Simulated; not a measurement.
# ScPd3: stress in a strained cell

Aim: deform ScPd3 (zz strain of +1 %) and compute stress, forces and field gradients with LAPW, PAW and all-electron datasets made for the crystal.

Program: an electronic-structure code. Level of theory: DFT PBEsol, scalar-relativistic. These are calculated values, not measurements.

## (1) The system as given

Symmetry: Pm-3m, No. 221, cubic system. Conventional cell: a = 3.969 Å, b = 3.969 Å, c = 3.969 Å, α = 90.00°, β = 90.00°, γ = 90.00°. Around Sc (site symmetry m-3m) lie 12 Pd at 2.81 Å. Pd (site symmetry 4/mmm) is surrounded by 4 Sc at 2.81 Å and 8 Pd at 2.81 Å.

Structure file:

```
CELL_PARAMETERS angstrom
3.96900 0.00000 0.00000
0.00000 3.96900 0.00000
0.00000 0.00000 3.96900
ATOMIC_POSITIONS crystal
Sc 0.00000 0.00000 0.00000
Pd 0.00000 0.50000 0.50000
Pd 0.50000 0.00000 0.50000
Pd 0.50000 0.50000 0.00000
```

Atoms are numbered in the order of the input: Sc1, Pd2, Pd3, Pd4.

## (2) The deformed structure

Space group Pm-3m before, P4/mmm after.

## (3) LAPW, all electrons

input.yaml reads:

```yaml
crystal:
  lattice:
    - [3.969, 0.0, 0.0]
    - [0.0, 3.969, 0.0]
    - [0.0, 0.0, 4.00869]
  atoms:
    - { symbol: Sc, position: [0.0, 0.0, 0.0] }
    - { symbol: Pd, position: [0.0, 0.5, 0.5] }
    - { symbol: Pd, position: [0.5, 0.0, 0.5] }
    - { symbol: Pd, position: [0.5, 0.5, 0.0] }
kpoints:
  mp_grid: { grid: [8, 8, 8] }
  band_path:
    path:
      - [0.0, 0.0, 0.0]
      - [0.0, 0.5, 0.0]
      - [0.5, 0.5, 0.0]
      - [0.0, 0.0, 0.0]
      - [0.0, 0.0, 0.5]
      - [0.0, 0.5, 0.5]
      - [0.5, 0.5, 0.5]
      - [0.0, 0.0, 0.5]
      - [0.0, 0.5, 0.0]
    npoints: 5
scf:
  occupations: { method: fermi_dirac, width: 0.05 }
hamiltonian:
  xc: pbesol
  pseudopotentials: { kind: all_electron, lapw: { basis_error: 0.001 } }
output:
  forces: true
  stress: true
  eigenvalues: true
```

The run is started by

```bash
$ dft run input.yaml --threads 1 --pin off --max-ram 4096MiB --backend cpu --events-out ev --progress --plain --runs-dir out
```

Output, cut to the lines that bear on the results:

```text
LAPW: plane waves up to 8.183 Å⁻¹, error target 1.0e-3 eV per atom; small_component_spin mean_spin; Sc in spheres of 1.403 Å, 11 of its electrons in bands, Dirac shells []; Pd in spheres of 1.403 Å, 28 of its electrons in bands, Dirac shells []
[...]
Pseudopotentials: kind: all_electron
Pseudopotential: Sc, LAPW, valence charge 11, Koelling and Harmon's equation, gaussian nucleus
Pseudopotential: Pd, LAPW, valence charge 28, Koelling and Harmon's equation, gaussian nucleus
Functional definition: PBEsol
[...]
Crystal: 4 atoms, lattice volume = 63.149 Å³
Basis set: ecut = 255.10922642044846 eV, 595 PW (Γ), exchange–correlation at level 2
Bands: 57, of which v1, the nominal top of the filled ones, is band 48 counted from 1 (47 counted from 0)
Symmetry: 16 space group operations
Space group: P4/mmm (ITA 123), of the structure as read, at distance tolerance 4.0e-5 Å
k-points: 75 of 512
[...]
SCF iter   1: F=—  HF=-432504.434947 eV  |F-HF|=—  |Δ(HF+E_count)|=         —  Δρ=1.25e-1  dr2=2.24e1  ethr=2.35e-2  ⟨swp⟩=2.0  Hψ=26625  notcnv=0
[...]
the basis was enlarged: its passes take 549.6 KiB over the memory plan, 1 of 1 planned eigensolver slots
[...]
SCF iter  13: F=-432496.060751 eV  HF=-432496.060751 eV  |F-HF|=7.57e-10  |Δ(HF+E_count)|=   2.75e-8  Δρ=1.03e-6  dr2=5.60e-10  ethr=9.12e-11  ⟨swp⟩=2.0  Hψ=12579  notcnv=0
[...]
NSCF: frozen V_eff on 41 k-points
SCF converged after 13 iterations
Free energy (F): -432496.060751 eV
[...]
E sigma→0 (E₀):  -432496.049951 eV
Entropy (-TS):   -0.021599 eV (-5.400 meV/atom)
Fermi energy:    18.734587 eV
[...]
--- Forces (eV/Å), atoms counted from 1 ---
  atom   1  Sc    -0.00000000     0.00000000     0.00000000
  atom   2  Pd     0.00000000     0.00000000     0.00000000
  atom   3  Pd     0.00000000    -0.00000000    -0.00000000
  atom   4  Pd    -0.00000000    -0.00000000    -0.00000000
[...]
--- Stress (GPa, compression-positive) ---
       -4.468812      -0.000000      -0.000000
       -0.000000      -4.468812      -0.000000
       -0.000000      -0.000000      -5.345629
  P = ⅓ Tr σ = -4.7611 GPa (-47.611 kbar)
--- Band table (eV; the first three rows and the last of 75) ---
[...]
```

It took 2.8 min on 1 thread of Arm Neoverse V1, shared host; peak memory 0.83 GiB.

In short: pressure -4.76 GPa; no gap.

## (4) PAW on the default files

input.yaml reads:

```yaml
crystal:
  lattice:
    - [3.969, 0.0, 0.0]
    - [0.0, 3.969, 0.0]
    - [0.0, 0.0, 4.00869]
  atoms:
    - { symbol: Sc, position: [0.0, 0.0, 0.0] }
    - { symbol: Pd, position: [0.0, 0.5, 0.5] }
    - { symbol: Pd, position: [0.5, 0.0, 0.5] }
    - { symbol: Pd, position: [0.5, 0.5, 0.0] }
kpoints:
  mp_grid: { grid: [8, 8, 8] }
scf:
  occupations: { method: fermi_dirac, width: 0.05 }
hamiltonian:
  xc: pbesol
  pseudopotentials: { kind: paw }
output:
  forces: true
  stress: true
  eigenvalues: true
  efg: { contact_densities: true }
```

The run is started by

```bash
$ dft run input.yaml --threads 1 --pin off --max-ram 4096MiB --backend cpu --events-out ev --progress --plain --runs-dir out
```

Output, cut to the lines that bear on the results:

```text
Pd: output.efg is read without spin–orbit coupling, which moves field gradients at and beside such atoms by some per cent and up to a factor of two; PAW files take it under magnetization.noncollinear and magnetization.spin_orbit
[...]
Pseudopotentials: kind: paw
Pseudopotential: Sc, paw, valence charge 11, recommended cutoff 420 eV (normal)
Pseudopotential: Pd, paw, valence charge 18, recommended cutoff 420 eV (normal)
[... 1 set-up line as earlier in the session ...]
[...]
Crystal: 4 atoms, lattice volume = 63.149 Å³
Basis set: ecut = 420 eV, 1237 PW (Γ), exchange–correlation on 54×54×54 points (8 copies of the dense FFT grid, shifted against one another)
Bands: 39, of which v1, the nominal top of the filled ones, is band 33 counted from 1 (32 counted from 0)
[... 2 set-up lines as earlier in the session ...]
k-points: 75 of 512
[...]
--- Stress (GPa, compression-positive) ---
       -4.449202      -0.000000      -0.000000
       -0.000000      -4.449202      -0.000000
       -0.000000      -0.000000      -5.326268
  P = ⅓ Tr σ = -4.7416 GPa (-47.416 kbar)
--- PAW observables at the nuclei: V_zz in 10²¹ V/m², potentials from the cell's mean, atoms counted from 1 ---
  atom   1  Sc V_zz =    +0.023398   η = 0.0000   by run symmetry: allowed
            electrostatic potential = -2377.700406 V   contact ρ = 48432.441837 e/Å³
  atom   2  Pd V_zz =    -6.739472   η = 0.0191   by run symmetry: allowed
            electrostatic potential = -7252.959818 V   contact ρ = 864358.326995 e/Å³
  atom   3  Pd V_zz =    -6.739472   η = 0.0191   by run symmetry: allowed
            electrostatic potential = -7252.959818 V   contact ρ = 864358.326995 e/Å³
  atom   4  Pd V_zz =    -7.025808   η = 0.0000   by run symmetry: allowed
            electrostatic potential = -7252.948113 V   contact ρ = 864358.517700 e/Å³
--- Band table (eV; the first three rows and the last of 75) ---
[...]
```

Run time: 12 s. Hardware: 1 thread of Arm Neoverse V1, shared host; peak memory 0.45 GiB.

This run gives: pressure -4.74 GPa; no gap; Vzz Sc1 0.02 (η = 0.00), Pd2 -6.74 (η = 0.02), Pd4 -7.03 (η = 0.00) (10²¹ V/m²).

## (5) Datasets made for this crystal

input.yaml: that of step 4 with these lines changed.

```diff
@@ -16,3 +16,3 @@
   xc: pbesol
-  pseudopotentials: { kind: paw }
+  pseudopotentials: { kind: all_electron, datasets: crystal }
 output:
```

The run is started by

```bash
$ dft run input.yaml --threads 1 --pin off --max-ram 4096MiB --backend cpu --events-out ev --progress --plain --runs-dir out
```

Output, cut to the lines that bear on the results:

```text
[...]
band count auto-derived: 41 (N_el = 65.0; filled up to band 33; 39 by the electrons, moments and atoms)
Pd: output.efg is read without spin–orbit coupling, which moves field gradients at and beside such atoms by some per cent and up to a factor of two; PAW files take it under magnetization.noncollinear and magnetization.spin_orbit
[...]
[... 1 set-up line as earlier in the session ...]
Pseudopotential: Sc, paw, valence charge 11, recommended cutoff 260 eV (normal), Koelling and Harmon's equation, gaussian nucleus
Pseudopotential: Pd, paw, valence charge 18, recommended cutoff 260 eV (normal), Koelling and Harmon's equation, gaussian nucleus
[... 1 set-up line as earlier in the session ...]
[...]
Crystal: 4 atoms, lattice volume = 63.149 Å³
Basis set: ecut = 260 eV, 619 PW (Γ), exchange–correlation on 48×48×48 points (8 copies of the dense FFT grid, shifted against one another)
[...]
--- Stress (GPa, compression-positive) ---
       -4.468858      -0.000000      -0.000000
       -0.000000      -4.468858      -0.000000
       -0.000000      -0.000000      -5.345615
  P = ⅓ Tr σ = -4.7611 GPa (-47.611 kbar)
--- PAW observables at the nuclei: V_zz in 10²¹ V/m², potentials from the cell's mean, atoms counted from 1 ---
  atom   1  Sc V_zz =    +0.024174   η = 0.0000   by run symmetry: allowed
            electrostatic potential = -2376.272908 V   contact ρ = 48477.801005 e/Å³
  atom   2  Pd V_zz =    -6.613522   η = 0.0181   by run symmetry: allowed
            electrostatic potential = -7251.152772 V   contact ρ = 864360.074676 e/Å³
  atom   3  Pd V_zz =    -6.613522   η = 0.0181   by run symmetry: allowed
            electrostatic potential = -7251.152773 V   contact ρ = 864360.074680 e/Å³
  atom   4  Pd V_zz =    -6.895213   η = 0.0000   by run symmetry: allowed
            electrostatic potential = -7251.141048 V   contact ρ = 864360.272229 e/Å³
--- Band table (eV; the first three rows and the last of 75) ---
[...]
```

Run time: 60 s. Hardware: 1 thread of Arm Neoverse V1, shared host; peak memory 0.93 GiB.

Read from it: pressure -4.76 GPa; no gap; Vzz Sc1 0.02 (η = 0.00), Pd2 -6.61 (η = 0.02), Pd4 -6.90 (η = 0.00) (10²¹ V/m²).

## (6) Side by side

Stress (GPa, compression positive):

```csv
method,xx,yy,zz,yz,xz,xy
LAPW,-4.47,-4.47,-5.35,0.00,0.00,0.00
PAW,-4.45,-4.45,-5.33,0.00,0.00,0.00
crystal datasets,-4.47,-4.47,-5.35,0.00,0.00,0.00
```

| method | pressure (GPa) | Vzz Sc1 (10²¹ V/m²) | Vzz Pd2 (10²¹ V/m²) | Vzz Pd4 (10²¹ V/m²) | SCF cycles, by the record's count |
| --- | --- | --- | --- | --- | --- |
| LAPW | -4.76 | – | – | – | 13 |
| PAW | -4.74 | 0.02 | -6.74 | -7.03 | 6 |
| crystal datasets | -4.76 | 0.02 | -6.61 | -6.90 | 13 |

## (7) Results

| quantity | value |
| --- | --- |
| pressure | LAPW -4.76, PAW -4.74, crystal datasets -4.76 GPa |
| largest shear or deviatoric stress (LAPW) | 0.58 GPa |

**Reading.** The largest part of the stress beyond the pressure is 0.58 GPa in size, in the zz component; the atoms are carried along and not relaxed. No run of the undeformed cell stands beside it, so pressure and stress hold what the given cell had before the change, as far as its symmetry allows. PAW: stress within 0.02 GPa of LAPW. Crystal datasets: stress within 0.01 GPa of LAPW.
